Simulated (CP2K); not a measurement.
Runs of CP2K 2026.2 on Ta3N. The structure is trigonal, space group P-3m1 (No. 164). The conventional cell has a = 3.032 Å, b = 3.032 Å, c = 7.524 Å, α = 90.00°, β = 90.00°, γ = 120.00°. Around Ta (site symmetry 3m) lie 3 N at 2.19 Å. Ta (site symmetry -3m) is surrounded by 12 Ta at 3.01 to 3.03 Å. N (site symmetry -3m) is surrounded by 6 Ta at 2.19 Å. The cell comes from a database or a generator and needn't be the stable form of this composition.

```csv
level,potentials or basis,smearing,NGRIDS,points a segment of the path (NPOINTS),bands added on the path,CUTOFF of the grids,gap on the mesh (eV),pressure (GPa),largest force (eV/Å)
PBE,"POTENTIAL_UZH Ta GTH-PBE-q13, N GTH-PBE-q5; TZVP-MOLOPT-PBE-GTH basis",fermi-dirac 0.05 eV,5,10,4,450 Ry,none,(a),0.25
r2SCAN,"POTENTIAL_UZH Ta GTH-SCAN-q13, N GTH-SCAN-q5; TZVP-MOLOPT-SCAN-GTH basis",fermi-dirac 0.01 eV,4,8,2,675 Ry,none,-7.6,(b)
LDA,"GTH_POTENTIALS Ta GTH-PADE-q13, N GTH-PADE-q5; TZVP-MOLOPT-PBE-GTH basis",fermi-dirac 0.01 eV,4,8,4,450 Ry,none,-53.4,5.85
PBEsol,"POTENTIAL_UZH Ta GTH-PBE-q13, N GTH-PBE-q5; TZVP-MOLOPT-PBE-GTH basis",fermi-dirac 0.05 eV,4,6,2,450 Ry,none,-8.4,0.45
```

Alike in all rows: task band structure; no spin polarisation; cell as given; k mesh 10 × 10 × 4.

Problem. Estimate the missing entries.

Solution. (a) -2.6; (b) 0.12.

Caveats: spin-orbit coupling is left out, which moves the levels of the heavy elements; the basis of atomic orbitals isn't converged, which shifts pressures, moduli and gaps; the pressure on the cell as given is tens of GPa (some runs); forces of over 1 eV/Å show positions far from the minimum, so gaps and moduli don't describe the material at rest (some runs); the potentials were made for another functional, which shifts forces and pressure (some runs).

A k mesh can miss the band edges, and the runs leave out spin-orbit coupling on Ta.

A gap of «none» marks a metal or a gap under the smearing width.

Wall time of the runs with 4 atoms in the input: LDA band structure, 57 s; PBE band structure, 58 s; PBEsol band structure, 1.7 min; r2SCAN band structure, 4.4 min. They ran on 3 MPI ranks of Arm Neoverse V1. Launch command: `OMP_NUM_THREADS=1 mpirun -n 3 cp2k.psmp -i ta3n_bands.inp -o ta3n_bands.out`. Each time covers all that its run computed. The hosts were shared with other jobs, which can slow a run.
